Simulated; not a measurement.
# BN: a line through a two-coordinate scan, part 2 of 2

One line of a two-coordinate grid on BN (P6_3/mmc, No. 194; 4 atoms in the cell): amplitude of mode 10 (1386 cm⁻¹) is varied, at amplitude of mode 6 (113 cm⁻¹) = −0.172 Å.

DFT LDA, scalar-relativistic, plane waves, PAW.

**6. The run at (−0.172 Å, −0.034 Å)**

input.yaml

```yaml
crystal:
  lattice:
    - [2.4883517136, 0.0, 0.0]
    - [-1.2441758568, 2.1549757975, 0.0]
    - [0.0, 0.0, 6.4952714786]
  atoms:
    - { symbol: B, position: [0.3198706063, 0.6666666667, 0.2235499893] }
    - { symbol: B, position: [0.6667299496, 0.3333333333, 0.7764500107] }
    - { symbol: "N", position: [0.3332776979, 0.6666666667, 0.7762324441] }
    - { symbol: "N", position: [0.6770634166, 0.3333333333, 0.2237675559] }
basis:
  ecutwfc: 520.0
kpoints:
  mp_grid: { grid: [12, 12, 4] }
hamiltonian:
  xc: lda
  pseudopotentials: { kind: paw, paw: { folder: soft_1 } }
scf:
  occupations: { method: gaussian, width: 0.05 }
output:
  forces: true
  stress: true
  eigenvalues: true
  write_density: true
  write_potential: true
  elf: true
  volumetric_format: npy
```

On the command line:

```bash
$ dft run input.yaml --threads 1 --pin off --max-ram 2048MiB --backend cpu --events-out ev --progress --plain --runs-dir out
```

The program printed:

```text
Warning: <dir> the record states the generating functional pbe (its physics header spells it `PBE`), which answers neither for hamiltonian.xc's functional nor for the lda family's — results may be inconsistent (PPs are generated against a specific XC)
Warning: <dir> the record states the generating functional pbe (its physics header spells it `PBE`), which answers neither for hamiltonian.xc's functional nor for the lda family's — results may be inconsistent (PPs are generated against a specific XC)
Warning: RAYON_NUM_THREADS=1 ignored (pool sized by the plan → 1); use --threads N
Engine: dft, aarch64-unknown-linux-gnu
Pseudopotentials: kind: paw
Pseudopotential: B, paw, valence charge 3, recommended cutoff 420 eV (normal), <dir>
Pseudopotential: N, paw, valence charge 5, recommended cutoff 420 eV (normal), <dir>
Functional definition: SPW92
  exchange = slater_x
  correlation = pw_c
Crystal: 4 atoms, lattice volume = 34.830 Å³
Basis set: ecut = 520 eV, 961 PW (Γ)
Bands: 12, of which v1, the nominal top of the filled ones, is band 8 counted from 1 (7 counted from 0)
Symmetry: 1 space group operations
Space group: P1 (ITA 1), of the structure as read, at distance tolerance 3.3e-5 Å
k-points: 292 of 576 (time reversal used)
Non-local potential: B, projectors of the file, l = 0: 2, l = 1: 2, l = 2: 1
Non-local potential: N, projectors of the file, l = 0: 2, l = 1: 2, l = 2: 1
PAW form: soft (Blöchl's): semilocal exchange-correlation on the pseudo side does not see the compensation charge
PAW frozen core: B, regenerated for the run's functional, and the local potential with it (the file was generated under x = pbe(κ = 0.804, μ = 0.2195149727645171), c = pbe(β = 0.06672455060314922))
PAW frozen core: N, regenerated for the run's functional, and the local potential with it (the file was generated under x = pbe(κ = 0.804, μ = 0.2195149727645171), c = pbe(β = 0.06672455060314922))
PAW one-centre angular grid: B, 110 points (default); XC on 64 Gauss nodes
PAW one-centre angular grid: N, 110 points (default); XC on 64 Gauss nodes
Initial density: superposition of atomic densities (chi_scale 0.1, normalization cell, long waves kept (reshape's long-wave potential 0.02 eV rms))
Initial wavefunctions: pseudopotential atomic-orbital guess
Functional: x = slater, c = lda
SCF iter   1: F=—  HF=-1055.509609 eV  |F-HF|=—  |Δ(HF+E_count)|=         —  Δρ=1.50e-1  dr2=7.58e0  ethr=3.10e-3  ⟨swp⟩=6.3  Hψ=21284  notcnv=0
preconditioner: auto → none  [insulator: Δε(μ)=5.522 eV  Ē_g=17.127 eV  σ=0.050 eV  W_gap=1.00  n_scr=4 (ndim 8)  ℏωp=25.2 eV  f_vac=0.000  D(μ)=0.00/eV (n_scr^D=0)  ε∞_Penn≈3.2]
SCF iter   2: F=—  HF=-1052.910322 eV  |F-HF|=—  |Δ(HF+E_count)|=    2.60e0  Δρ=7.06e-2  dr2=9.47e-1  ethr=3.10e-3  ⟨swp⟩=3.1  Hψ=10629  notcnv=0
SCF iter   3: F=—  HF=-1052.629787 eV  |F-HF|=—  |Δ(HF+E_count)|=   2.81e-1  Δρ=2.49e-2  dr2=1.05e-1  ethr=3.10e-3  ⟨swp⟩=2.6  Hψ=8121  notcnv=0
SCF iter   4: F=—  HF=-1052.599479 eV  |F-HF|=—  |Δ(HF+E_count)|=   3.03e-2  Δρ=3.71e-3  dr2=8.47e-3  ethr=6.56e-4  ⟨swp⟩=3.1  Hψ=7685  notcnv=0
SCF iter   5: F=—  HF=-1052.597348 eV  |F-HF|=—  |Δ(HF+E_count)|=   2.13e-3  Δρ=1.20e-3  dr2=3.71e-4  ethr=5.30e-5  ⟨swp⟩=2.4  Hψ=6430  notcnv=0
SCF iter   6: F=—  HF=-1052.597320 eV  |F-HF|=—  |Δ(HF+E_count)|=   2.82e-5  Δρ=2.48e-4  dr2=1.11e-5  ethr=2.32e-6  ⟨swp⟩=2.4  Hψ=5826  notcnv=0
SCF iter   7: F=—  HF=-1052.597321 eV  |F-HF|=—  |Δ(HF+E_count)|=   1.58e-6  Δρ=2.85e-5  dr2=1.25e-7  ethr=6.96e-8  ⟨swp⟩=2.1  Hψ=4950  notcnv=0
SCF iter   8: F=-1052.597321 eV  HF=-1052.597321 eV  |F-HF|=1.93e-9  |Δ(HF+E_count)|=   5.39e-8  Δρ=4.29e-6  dr2=3.37e-9  ethr=6.25e-10  ⟨swp⟩=9.4  Hψ=26376  notcnv=0
SCF 1 converged in 8 iterations: F = -1052.597321 eV  dr2 = 3.37e-9
SCF converged after 8 iterations
Free energy (F): -1052.597321 eV
Harris-Foulkes:  -1052.597321 eV  (|F-HF|=1.93e-9)
Internal energy: -1052.597321 eV  (E = F + TS)
E sigma→0 (E₀):  -1052.597321 eV
Fermi energy:    6.795259 eV
--- Per-component energies (eV) ---
  E_band       = -36.987708
  E_kinetic    = 364.091456
  E_local      = -682.447392  (includes V_loc(G=0)·N_el)
  E_nonlocal   = 90.572313
  E_hartree    = 233.866789
  E_xc         = -182.293111
  E_vxc        = -226.035059  (∫ρ·V_xc dr)
  E_paw        = -384.208907  (= ΣΔE_a)
  E_vpaw       = -50.902340  (= ΣTr[D̂ρ^β])
  E_aug_tail   = -0.000087  (compensation charges beyond the density's cutoff)
  E_ewald      = -492.430138
  E_core_change = 0.251757  (= ΣΔE_core)
  E_smearing   = -0.000000  (= −TS)
  E_closure    = -0.000000  (closes the sum)
  Σ components = -1052.597321   (vs F -1052.597321, Δ=0.00e0)
--- Forces (eV/Å), atoms counted from 1 ---
  atom   1  B      2.55941442     0.23882008     0.10131029
  atom   2  B     -0.01238127    -0.00021429    -0.10208562
  atom   3  N      0.01576837     0.00138294    -0.14753917
  atom   4  N     -2.56279269    -0.23998793     0.14834696
  max |Σ_I F_I| component: 3.25e-5 eV/Å
--- Stress (GPa, compression-positive) ---
        1.556204       3.833887      -0.052082
        3.833887       0.975254      -0.013382
       -0.052082      -0.013382       1.951070
  P = ⅓ Tr σ = 1.4942 GPa (14.942 kbar)
--- Band table (eV; the first three rows and the last of 292) ---
  k-point 0: bands = ["-12.9941", "-12.5107", "-1.8274", "0.8611", "2.8138", "3.5033", "3.5064", "4.2085", "9.8858", "15.4752", "15.5640", "16.4574"]
  k-point 1: bands = ["-12.9602", "-12.5519", "-1.5818", "0.4616", "2.8144", "3.5029", "3.5067", "4.2083", "10.6057", "14.6451", "15.5371", "16.4603"]
  k-point 2: bands = ["-12.9178", "-12.6015", "-1.2056", "-0.0564", "2.8148", "3.5025", "3.5070", "4.2080", "11.7620", "13.3967", "15.5380", "16.4629"]
  k-point 291: bands = ["-9.6055", "-9.4890", "-4.1304", "-4.0051", "0.3283", "0.6483", "3.3411", "4.1057", "9.2211", "10.0698", "14.7470", "14.9885"]
```

Wall time 46 s (1 thread of Arm Neoverse N1, shared host); peak memory 0.43 GiB.

Density in a lattice plane of the grid's cell (edges 2.49 and 6.50 Å, at 0.333 of the third edge), which holds B and N.

Ten even steps from '0' (0.02 e/Å³) to '9' (3.45 e/Å³):
```
0000000000
0000000000
1111111111
2222221122
2222221122
1111111111
0000000000
0000000000
0000000000
0000000000
0000000000
0000000000
0000011111
1101235642
2112379995
2112379995
1101235653
0000011111
0000000000
0000000000
```
Columns run along the first of these edges and rows up along the second, over one cell in 10 and 20 even steps from the bottom left corner. Atoms in the plane (fractional): B at (0.67, 0.78), N at (0.68, 0.22).

ELF in the same plane.

Ten even steps from '0' (0.01) to '9' (0.82):
```
1221111111
5555543235
8778752147
9889850038
9889850038
8778752147
5555543345
2333222222
0000000000
0000000000
0000011211
3112356765
6324789998
8536998899
9548983269
9548983269
8536998899
6324689998
2101234543
0000000000
```
Columns run along the first of these edges and rows up along the second, over one cell in 10 and 20 even steps from the bottom left corner. Atoms in the plane (fractional): B at (0.67, 0.78), N at (0.68, 0.22).

Both are smooth fields of the valence electrons: close to the nuclei they are not physical.

Outside the cores ELF peaks at 0.92 on the N–B line, 0.7 Å from N.

Energy on the map's scale: 114 meV.

**7. Grid point (−0.172 Å, −0.017 Å)**

input.yaml

```yaml
crystal:
  lattice:
    - [2.4883517136, 0.0, 0.0]
    - [-1.2441758568, 2.1549757975, 0.0]
    - [0.0, 0.0, 6.4952714786]
  atoms:
    - { symbol: B, position: [0.3265818762, 0.6666666667, 0.2235499893] }
    - { symbol: B, position: [0.6666984026, 0.3333333333, 0.7764500107] }
    - { symbol: "N", position: [0.3333054326, 0.6666666667, 0.7762324441] }
    - { symbol: "N", position: [0.6718805592, 0.3333333333, 0.2237675559] }
basis:
  ecutwfc: 520.0
kpoints:
  mp_grid: { grid: [12, 12, 4] }
hamiltonian:
  xc: lda
  pseudopotentials: { kind: paw, paw: { folder: soft_1 } }
scf:
  occupations: { method: gaussian, width: 0.05 }
output:
  forces: true
  stress: true
  eigenvalues: true
```

On the command line:

```bash
$ dft run input.yaml --threads 1 --pin off --max-ram 2048MiB --backend cpu --events-out ev --progress --plain --runs-dir out
```

The program printed, cut to the lines that bear on the results:

```text
Warning: <dir> the record states the generating functional pbe (its physics header spells it `PBE`), which answers neither for hamiltonian.xc's functional nor for the lda family's — results may be inconsistent (PPs are generated against a specific XC)
[...]
Warning: RAYON_NUM_THREADS=1 ignored (pool sized by the plan → 1); use --threads N
[...]
Pseudopotentials: kind: paw
Pseudopotential: B, paw, valence charge 3, recommended cutoff 420 eV (normal), <dir>
Pseudopotential: N, paw, valence charge 5, recommended cutoff 420 eV (normal), <dir>
Functional definition: SPW92
[...]
Crystal: 4 atoms, lattice volume = 34.830 Å³
Basis set: ecut = 520 eV, 961 PW (Γ)
Bands: 12, of which v1, the nominal top of the filled ones, is band 8 counted from 1 (7 counted from 0)
Symmetry: 1 space group operations
Space group: P1 (ITA 1), of the structure as read, at distance tolerance 3.3e-5 Å
k-points: 292 of 576 (time reversal used)
[...]
SCF iter   1: F=—  HF=-1055.548225 eV  |F-HF|=—  |Δ(HF+E_count)|=         —  Δρ=1.50e-1  dr2=7.53e0  ethr=3.10e-3  ⟨swp⟩=6.3  Hψ=21225  notcnv=0
[...]
SCF iter   8: F=-1052.654163 eV  HF=-1052.654163 eV  |F-HF|=2.41e-10  |Δ(HF+E_count)|=   5.16e-8  Δρ=2.85e-6  dr2=1.06e-9  ethr=6.25e-10  ⟨swp⟩=5.5  Hψ=18877  notcnv=0
[...]
SCF converged after 8 iterations
Free energy (F): -1052.654163 eV
[...]
E sigma→0 (E₀):  -1052.654163 eV
Fermi energy:    6.826781 eV
[...]
--- Forces (eV/Å), atoms counted from 1 ---
  atom   1  B      1.28076476     0.05974013     0.10190790
  atom   2  B     -0.00618729    -0.00005388    -0.10209928
  atom   3  N      0.00784244     0.00034927    -0.14799022
  atom   4  N     -1.28241833    -0.06003555     0.14819811
[...]
--- Stress (GPa, compression-positive) ---
        0.519809       1.895166      -0.025646
        1.895166       0.373315      -0.003377
       -0.025646      -0.003377       1.957282
  P = ⅓ Tr σ = 0.9501 GPa (9.501 kbar)
--- Band table (eV; the first three rows and the last of 292) ---
  k-point 0: bands = ["-12.9926", "-12.5090", "-1.8239", "0.8662", "3.1556", "3.5056", "3.5096", "3.8630", "9.8872", "15.5188", "15.9732", "16.4478"]
[...]
```

Wall time 34 s (1 thread of Arm Neoverse N1, shared host); peak memory 0.44 GiB.

Energy on the map's scale: 57 meV.

**8. The run at (−0.172 Å, 0.000 Å)**

input.yaml

```yaml
crystal:
  lattice:
    - [2.4883517136, 0.0, 0.0]
    - [-1.2441758568, 2.1549757975, 0.0]
    - [0.0, 0.0, 6.4952714786]
  atoms:
    - { symbol: B, position: [0.3333333333, 0.6666666667, 0.2235499893] }
    - { symbol: B, position: [0.6666666667, 0.3333333333, 0.7764500107] }
    - { symbol: "N", position: [0.3333333333, 0.6666666667, 0.7762324441] }
    - { symbol: "N", position: [0.6666666667, 0.3333333333, 0.2237675559] }
basis:
  ecutwfc: 520.0
kpoints:
  mp_grid: { grid: [12, 12, 4] }
hamiltonian:
  xc: lda
  pseudopotentials: { kind: paw, paw: { folder: soft_1 } }
scf:
  occupations: { method: gaussian, width: 0.05 }
output:
  forces: true
  stress: true
  eigenvalues: true
```

On the command line:

```bash
$ dft run input.yaml --threads 1 --pin off --max-ram 2048MiB --backend cpu --events-out ev --progress --plain --runs-dir out
```

The program printed, cut to the lines that bear on the results:

```text
Warning: <dir> the record states the generating functional pbe (its physics header spells it `PBE`), which answers neither for hamiltonian.xc's functional nor for the lda family's — results may be inconsistent (PPs are generated against a specific XC)
[...]
Warning: RAYON_NUM_THREADS=1 ignored (pool sized by the plan → 1); use --threads N
[...]
Pseudopotentials: kind: paw
Pseudopotential: B, paw, valence charge 3, recommended cutoff 420 eV (normal), <dir>
Pseudopotential: N, paw, valence charge 5, recommended cutoff 420 eV (normal), <dir>
Functional definition: SPW92
[...]
Crystal: 4 atoms, lattice volume = 34.830 Å³
Basis set: ecut = 520 eV, 961 PW (Γ)
Bands: 12, of which v1, the nominal top of the filled ones, is band 8 counted from 1 (7 counted from 0)
Symmetry: 12 space group operations
Space group: P-3m1 (ITA 164), of the structure as read, at distance tolerance 3.3e-5 Å
k-points: 69 of 576
[...]
SCF iter   1: F=—  HF=-1055.561190 eV  |F-HF|=—  |Δ(HF+E_count)|=         —  Δρ=1.50e-1  dr2=7.52e0  ethr=3.10e-3  ⟨swp⟩=6.2  Hψ=4976  notcnv=0
[...]
SCF iter   8: F=-1052.673234 eV  HF=-1052.673234 eV  |F-HF|=7.30e-11  |Δ(HF+E_count)|=   5.13e-8  Δρ=2.56e-6  dr2=6.56e-10  ethr=6.25e-10  ⟨swp⟩=5.4  Hψ=4346  notcnv=0
[...]
SCF converged after 8 iterations
Free energy (F): -1052.673234 eV
[...]
E sigma→0 (E₀):  -1052.673234 eV
Fermi energy:    6.854783 eV
[...]
--- Forces (eV/Å), atoms counted from 1 ---
  atom   1  B     -0.00000000    -0.00000000     0.10210894
  atom   2  B     -0.00000000     0.00000000    -0.10210894
  atom   3  N     -0.00000000    -0.00000000    -0.14814791
  atom   4  N     -0.00000000     0.00000000     0.14814791
[...]
--- Stress (GPa, compression-positive) ---
        0.171487      -0.000000      -0.000000
       -0.000000       0.171487      -0.000000
       -0.000000      -0.000000       1.959439
  P = ⅓ Tr σ = 0.7675 GPa (7.675 kbar)
--- Band table (eV; the first three rows and the last of 69) ---
  k-point 0: bands = ["-12.9920", "-12.5084", "-1.8227", "0.8679", "3.4725", "3.4725", "3.5446", "3.5446", "9.8877", "15.5203", "16.3670", "16.3670"]
[...]
```

It took 4.8 s on 1 thread of Arm Neoverse N1, shared host; peak memory 0.29 GiB.

Energy on the map's scale: 38 meV.

**9. Results**

This closing draws on all 2 parts.

```
amplitude of mode 10 (1386 cm⁻¹), largest displacement (Å)  step  energy (meV)  slope (meV per Å)  pressure (GPa)  band gap on the k-mesh (eV)  largest force on an atom (eV/Å)
                                                    −0.067     3           343              −9157            3.68                         3.74                             5.26
                                                    −0.050     4           210              −6840            2.41                         3.88                             3.90
                                                    −0.034     6           114              −4539            1.49                         3.92                             2.58
                                                    −0.017     7            57              −2271            0.95                         3.97                             1.29
                                                     0.000     8            38                  0            0.77                         4.02                             0.15
                                                     0.017     –            57               2271            0.95                         3.97                             1.29
                                                     0.034     –           114               4539            1.49                         3.92                             2.58
                                                     0.050     –           210               6840            2.41                         3.88                             3.90
                                                     0.067     –           343               9157            3.68                         3.74                             5.26
```

Energies count from the relaxed high-symmetry cell. Rows without a step come from runs not printed here or follow by symmetry. Slopes come from the forces (and the stress, where the cell changes), not from differences of energies.

```
                                                                                      run                                                                                                outcome
step 5, run with ecutwfc 300 eV, ecutrho_ratio 4, mp_grid.grid [4, 4, 1] (against step 4)  +178.8 meV/atom; the pressure goes from 2.4 to 4.9 GPa; the gap on the mesh goes from 3.87 to 4.11 eV
```

What this shows: The lowest point of the line is at 0.000 Å, 38 meV from the zero. A fit to energies and slopes at the lowest point and its two neighbours puts the minimum at 0.0000 Å, with a curvature of about 140000 meV per Å². The highest point computed, at −0.067 Å, lies 305 meV above the lowest. This is one cut through a surface in two coordinates; the map's lowest point lies off it.

These are semilocal Kohn-Sham gaps, which aren't the measured quantity. Such gaps usually fall short of the measured ones.
